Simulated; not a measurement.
# WCO (triplet): geometry optimisation

Aim: relax a generated start of WCO (triplet) and see which bonds hold.

Method: UKS PBE0/def2-TZVP; program: unnamed code, Gaussian basis.

## 1. The starting structure

3 atoms, charge 0, spin multiplicity 3.

Atoms are counted from 1 here; the program's logs count them from 0.

Bond lengths: W1–C2 1.959 Å, C2–O3 1.123 Å. Angles: W1–C2–O3 180.0°.

The start was built by rule and, where that kept it together, relaxed with GFN2-xTB. Sticks and bond lists go by distance. No spin-orbit coupling is included. Elements past krypton take def2 core potentials.

## 2. The run

Contents of in.yaml:

```yaml
crystal:
  periodic: [false, false, false]
  atoms:
    - {symbol: W, position_ang: [0.000000, 0.000000, -1.680347]}
    - {symbol: C, position_ang: [0.000000, 0.000000, 0.278479]}
    - {symbol: O, position_ang: [0.000000, 0.000000, 1.401869]}
basis:
  gaussian: {orbitals: def2-TZVP}
magnetization: {spin_polarized: true, initial_magnetization: 2}
hamiltonian: {xc: pbe0}
relax: {f_tol: 0.004, max_steps: 80}
```

Run with:

```sh
dft run in.yaml --threads 1 --pin off --events-out ev --progress --plain --max-ram 2176MiB
```

What it wrote:

```text
Functional definition: PBE0
  name "PBE0"
  cite "Adamo & Barone, J. Chem. Phys. 110, 6158 (1999) doi:10.1063/1.478522"
  cite "Perdew, Burke & Ernzerhof, Phys. Rev. Lett. 77, 3865 (1996) doi:10.1103/PhysRevLett.77.3865"
  parent pbe
  parameter a = 0.25
  parameter kappa = 0.804
  parameter beta = 0.06672455060314922
  exchange = (1 - a)*pbe_x(kappa = kappa, mu = beta*pi^2/3) + a*exact_x
  correlation = pbe_c(beta = beta)
731 factors; their error is unknown
mean field evaluation 1: about -4888.8202 eV, gradient 5.5e1 eV
mean field evaluation 2: about -4430.4748 eV, gradient 2.1e2 eV
mean field evaluation 4: about -4899.0179 eV, gradient 3.1e1 eV
mean field evaluation 8: about -4902.5865 eV, gradient 2.9e-1 eV
mean field evaluation 16: about -4902.6108 eV, gradient 1.3e-3 eV
mean field evaluation 32: about -4902.8677 eV, gradient 1.0e0 eV
mean field evaluation 64: about -4902.8780 eV, gradient 3.8e-1 eV
mean field evaluation 96: about -4902.3451 eV, gradient 6.3e0 eV
mean field -4902.98276628 eV, -180.1812932998 hartree, gradient 2.6e-6 eV, S^2 2.690471; 18 other end points of the search recorded, 0 dependent functions left out
the calculation of the forces begins
reference -4902.98279062 eV, -180.1812941941 hartree; 15, 13 occupied and 87, 89 virtual orbitals, 731 factors
relax step   1: F+E_penalty+E_count = -4902.98276628 eV  Δ(F+E_penalty+E_count) = +0.000e0 eV  max|allowed force component| = 4.881e0 eV/Å  Δτ_max = 0.0000 Å  (609 SCF iters, accepted)
these checks for a lower state are left out or cut short: starts, cluster_reference, orbital_swaps, neighbouring_geometries, increment
731 factors; their error is unknown
mean field evaluation 128: about -4903.0828 eV, gradient 1.2e-3 eV
mean field -4903.08276303 eV, -180.1849681126 hartree, gradient 8.0e-7 eV, S^2 2.693713; 1 other end points of the search recorded, 0 dependent functions left out
the calculation of the forces begins
reference -4903.08278743 eV, -180.1849690092 hartree; 15, 13 occupied and 87, 89 virtual orbitals, 731 factors
relax step   2: F+E_penalty+E_count = -4903.08276303 eV  Δ(F+E_penalty+E_count) = -1.000e-1 eV  max|allowed force component| = 9.696e-1 eV/Å  Δτ_max = 0.0258 Å  (187 SCF iters, accepted)
these checks for a lower state are left out or cut short: starts, cluster_reference, orbital_swaps, neighbouring_geometries, increment
731 factors; their error is unknown
mean field evaluation 160: about -4903.0879 eV, gradient 2.1e-5 eV
mean field -4903.08787233 eV, -180.1851558759 hartree, gradient 3.1e-6 eV, S^2 2.692067; 1 other end points of the search recorded, 0 dependent functions left out
the calculation of the forces begins
reference -4903.08789676 eV, -180.1851567736 hartree; 15, 13 occupied and 87, 89 virtual orbitals, 731 factors
relax step   3: F+E_penalty+E_count = -4903.08787233 eV  Δ(F+E_penalty+E_count) = -5.109e-3 eV  max|allowed force component| = 1.351e-1 eV/Å  Δτ_max = 0.0111 Å  (175 SCF iters, accepted)
these checks for a lower state are left out or cut short: starts, cluster_reference, orbital_swaps, neighbouring_geometries, increment
731 factors; their error is unknown
mean field evaluation 192: about -4903.0878 eV, gradient 4.8e-5 eV
mean field -4903.08783176 eV, -180.1851543847 hartree, gradient 1.0e-6 eV, S^2 2.693945; 1 other end points of the search recorded, 0 dependent functions left out
the calculation of the forces begins
reference -4903.08785617 eV, -180.1851552819 hartree; 15, 13 occupied and 87, 89 virtual orbitals, 731 factors
relax step   4: F+E_penalty+E_count = -4903.08783176 eV  Δ(F+E_penalty+E_count) = +4.058e-5 eV  max|allowed force component| = 2.115e-1 eV/Å  Δτ_max = 0.0032 Å  (177 SCF iters, rejected (line search))
these checks for a lower state are left out or cut short: starts, cluster_reference, orbital_swaps, neighbouring_geometries, increment
731 factors; their error is unknown
mean field evaluation 224: about -4903.0880 eV, gradient 2.9e-5 eV
mean field -4903.08804642 eV, -180.1851622735 hartree, gradient 2.4e-6 eV, S^2 2.692837; 1 other end points of the search recorded, 0 dependent functions left out
the calculation of the forces begins
reference -4903.08807084 eV, -180.1851631710 hartree; 15, 13 occupied and 87, 89 virtual orbitals, 731 factors
relax step   5: F+E_penalty+E_count = -4903.08804642 eV  Δ(F+E_penalty+E_count) = -1.741e-4 eV  max|allowed force component| = 2.603e-2 eV/Å  Δτ_max = 0.0015 Å  (172 SCF iters, accepted)
these checks for a lower state are left out or cut short: starts, cluster_reference, orbital_swaps, neighbouring_geometries, increment
731 factors; their error is unknown
mean field evaluation 256: about -4903.0206 eV, gradient 1.2e-3 eV
mean field -4903.08806060 eV, -180.1851627945 hartree, gradient 8.9e-7 eV, S^2 2.693094; 1 other end points of the search recorded, 0 dependent functions left out
the calculation of the forces begins
reference -4903.08808502 eV, -180.1851636919 hartree; 15, 13 occupied and 87, 89 virtual orbitals, 731 factors
relax step   6: F+E_penalty+E_count = -4903.08806060 eV  Δ(F+E_penalty+E_count) = -1.418e-5 eV  max|allowed force component| = 9.978e-5 eV/Å  Δτ_max = 0.0007 Å  (182 SCF iters, accepted)
731 factors; their error is unknown
mean field evaluation 288: about -4902.8330 eV, gradient 2.7e-5 eV
mean field evaluation 320: about -4902.9868 eV, gradient 7.7e-1 eV
mean field -4903.08806060 eV, -180.1851627945 hartree, gradient 8.9e-7 eV, S^2 2.693094; 11 other end points of the search recorded, 0 dependent functions left out
the calculation of the forces begins
reference -4903.08808502 eV, -180.1851636919 hartree; 15, 13 occupied and 87, 89 virtual orbitals, 731 factors
Total energy: -4903.08808502 eV, -180.1851636919 hartree
Atom 0 at    -0.000000     0.000000    -1.649963 Å, force    -0.000000     0.000000    -0.000076 eV/Å
Atom 1 at     0.000000    -0.000000     0.244587 Å, force     0.000000     0.000000    -0.000023 eV/Å
Atom 2 at    -0.000000     0.000000     1.405377 Å, force    -0.000000    -0.000000     0.000100 eV/Å
Dipole moment:     0.000000    -0.000000    -0.692769 e Å
```

Wall time 79 s (1 thread of AMD EPYC 9R45, shared host); peak memory 0.28 GiB.

Along the way:

```tsv
step	energy from step 1 (eV)	largest force component (eV/Å)
1	0.0000	4.8809
2	-0.1000	0.9696
3	-0.1051	0.1351
4	-0.1051	0.2115
5	-0.1053	0.0260
6	-0.1053	0.0001
```

Close pairs (by a distance rule), those that changed most:

```tsv
bond	before (Å)	after (Å)	change (Å)
W1–C2	1.959	1.895	-0.064
C2–O3	1.123	1.161	+0.037
```

Mulliken charges at the end point, from the report:

```tsv
atom	value (e)
W1	0.13
C2	0.02
O3	-0.15
```

At the end: Bond lengths: W1–C2 1.895 Å, C2–O3 1.161 Å. Angles: W1–C2–O3 180.0°.

## 3. Summary of results

```
                  quantity          value
                     steps              6
             energy gained       0.105 eV
shift from the start (rms)        0.026 Å
              total energy  -4903.0881 eV
             dipole moment         3.33 D
                      ⟨S²⟩          2.693
```

The bonds of the start are those of the end. W1–C2 went from 1.959 to 1.895 Å. The determinant is spin-contaminated (excess 0.69). No vibrations were run, so this is a stationary point, not a proven minimum, and this spin need not be the ground state's.
